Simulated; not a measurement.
# CuI (P4/nmm): scan of the energy under strain

What does a strain cost in CuI (P4/nmm)? The task is a scan of the energy under strain, for CuI (P4/nmm).

Program: an electronic-structure code, driven from Python. Level of theory: DFT PBEsol, plane waves, PAW. These are calculated values, not measurements.

### Step 1. The system

Symmetry: P4/nmm, No. 129, tetragonal system. Conventional cell: a = 4.023 Å, b = 4.023 Å, c = 5.651 Å, α = 90.00°, β = 90.00°, γ = 90.00°. Cu (site symmetry -4m2) has 4 I at 2.60 Å and 4 Cu at 2.84 Å as nearest neighbours. I (site symmetry 4mm) has 4 Cu at 2.60 Å as nearest neighbours.

No structure file is read: the coordinates are typed or built in the script.

### Step 2. The code

run_strain.py reads:

```python
"""Energy of CuI under tetragonal strain, ions carried with the cell."""

import warnings

import dft
import numpy as np

VECTORS = np.array([
    [4.0229, 0.0, 0.0],
    [0.0, 4.0229, 0.0],
    [0.0, 0.0, 5.6506],
])
SITES = [
    ("Cu", (0.0, 0.0, 0.0)),
    ("Cu", (0.5, 0.5, 0.0)),
    ("I", (0.0, 0.5, 0.2913)),
    ("I", (0.5, 0.0, 0.7087)),
]


def crystal_on(cell):
    crystal = dft.Crystal(lattice=dft.Lattice.of(cell))
    for symbol, position in SITES:
        crystal = crystal.atom(symbol, position)
    return crystal

warnings.simplefilter("ignore", dft.DeckWarning)

# clamped ions: the fractional positions stay as typed
values = np.linspace(-0.05, 0.05, 7)
energies = []
for d in values:
    strain = np.diag([d, d, (1 + d) ** -2 - 1])
    cell = VECTORS @ (np.eye(3) + strain)
    setup = crystal_on(cell).calculation()
    setup = setup.pseudopotentials("paw").functional("pbesol")
    setup = setup.occupations("fermi_dirac", width=0.05).basis(520)
    setup = setup.kpoints(6, 6, 4)
    summary = setup.run(threads=1, pin="off").report
    energies.append(summary["free_energy_ev"] / len(SITES))
    print(f"d = {d:+.4f}  F = {energies[-1]:.5f} eV/atom")
energies = np.array(energies)

for value, e in zip(values, energies):
    print(f"strain {value:7.3f}   E - Emin = {1000 * (e - energies.min()):9.3f} meV/atom")
np.savetxt("strain.csv", np.column_stack([values, energies]), fmt="%.6f", delimiter=",", header="strain,energy_eV_per_atom")
curvature = 2 * np.polyfit(values, energies, 3)[1]
volume = abs(np.linalg.det(VECTORS)) / len(SITES)
print(f"d2E/dd2 over the volume: {curvature / volume * 160.21766:.1f} GPa")
```

### Step 3. What the engine is handed

The package turns the script's settings into the engine's input (first run):

```yaml
crystal:
  lattice:
    - [3.8217549999999996, 0.0, 0.0]
    - [0.0, 3.8217549999999996, 0.0]
    - [0.0, 0.0, 6.261052631578948]
  atoms:
    - { symbol: Cu, position: [0.0, 0.0, 0.0] }
    - { symbol: Cu, position: [0.5, 0.5, 0.0] }
    - { symbol: I, position: [0.0, 0.5, 0.2913] }
    - { symbol: I, position: [0.5, 0.0, 0.7087] }
basis:
  ecutwfc: 520.0
kpoints:
  mp_grid:
    grid: [6, 6, 4]
hamiltonian:
  xc: pbesol
  pseudopotentials:
    kind: paw
scf:
  occupations:
    method: fermi_dirac
    width: 0.05
```

### Step 4. Launch

Run with:

```sh
$ python run_strain.py
```

The log of the run:

```text
d = -0.0500  F = -7010.61000 eV/atom
d = -0.0333  F = -7010.62068 eV/atom
d = -0.0167  F = -7010.62300 eV/atom
d = +0.0000  F = -7010.61891 eV/atom
d = +0.0167  F = -7010.60996 eV/atom
d = +0.0333  F = -7010.59743 eV/atom
d = +0.0500  F = -7010.58242 eV/atom
strain  -0.050   E - Emin =    12.992 meV/atom
strain  -0.033   E - Emin =     2.317 meV/atom
strain  -0.017   E - Emin =     0.000 meV/atom
strain   0.000   E - Emin =     4.090 meV/atom
strain   0.017   E - Emin =    13.038 meV/atom
strain   0.033   E - Emin =    25.567 meV/atom
strain   0.050   E - Emin =    40.577 meV/atom
d2E/dd2 over the volume: 127.6 GPa
```

Wall time 45 s (1 thread of Arm Neoverse V2, shared host); peak memory 0.49 GiB.

It wrote strain.csv:

```csv
# strain,energy_eV_per_atom
-0.050000,-7010.610004
-0.033333,-7010.620679
-0.016667,-7010.622995
0.000000,-7010.618906
0.016667,-7010.609957
0.033333,-7010.597428
0.050000,-7010.582418
```

### Step 5. What changed from run to run

The engine's inputs for some of the other runs:

Run 2, against run 1:

```diff
@@ -3,3 +3,3 @@
-    - [3.8217549999999996, 0.0, 0.0]
-    - [0.0, 3.8217549999999996, 0.0]
-    - [0.0, 0.0, 6.261052631578948]
+    - [3.888803333333333, 0.0, 0.0]
+    - [0.0, 3.888803333333333, 0.0]
+    - [0.0, 0.0, 6.047015457788347]
```

Run 4, against run 1:

```diff
@@ -3,3 +3,3 @@
-    - [3.8217549999999996, 0.0, 0.0]
-    - [0.0, 3.8217549999999996, 0.0]
-    - [0.0, 0.0, 6.261052631578948]
+    - [4.0229, 0.0, 0.0]
+    - [0.0, 4.0229, 0.0]
+    - [0.0, 0.0, 5.6506]
```

Run 6, against run 1:

```diff
@@ -3,3 +3,3 @@
-    - [3.8217549999999996, 0.0, 0.0]
-    - [0.0, 3.8217549999999996, 0.0]
-    - [0.0, 0.0, 6.261052631578948]
+    - [4.156996666666666, 0.0, 0.0]
+    - [0.0, 4.156996666666666, 0.0]
+    - [0.0, 0.0, 5.291925078043706]
```

### Step 6. What each run gave

One row for each of the 7 runs:

```tsv
run	strain	energy from run 3 (meV/atom)	SCF cycles	CPU time (s)
1	-0.050	12.99	8	6.2
2	-0.033	2.32	8	6.1
3	-0.017	0.00	8	6.2
4	0.000	4.09	8	6.2
5	0.017	13.04	8	6.5
6	0.033	25.57	8	6.1
7	0.050	40.58	8	6.1
```

### Step 7. Outcome

```
                  quantity           value
curvature under the strain       127.6 GPa
             runs compared               7
           range of energy  40.58 meV/atom
      lowest point, strain          -0.017
```

**Reading.** Against the unstrained cell the energy per atom changes by +8.90 meV at one end of the scan and +36.49 meV at the other, and its second derivative over the volume is 127.6 GPa. No spin polarisation was allowed. The curvature belongs to this strain pattern and to the cell's stress; it equals a single elastic constant only for simple patterns. Without a Hubbard U or exact exchange, semilocal functionals often make such 3d compounds metallic or too weakly gapped. The ions keep their fractional positions (clamped ions).
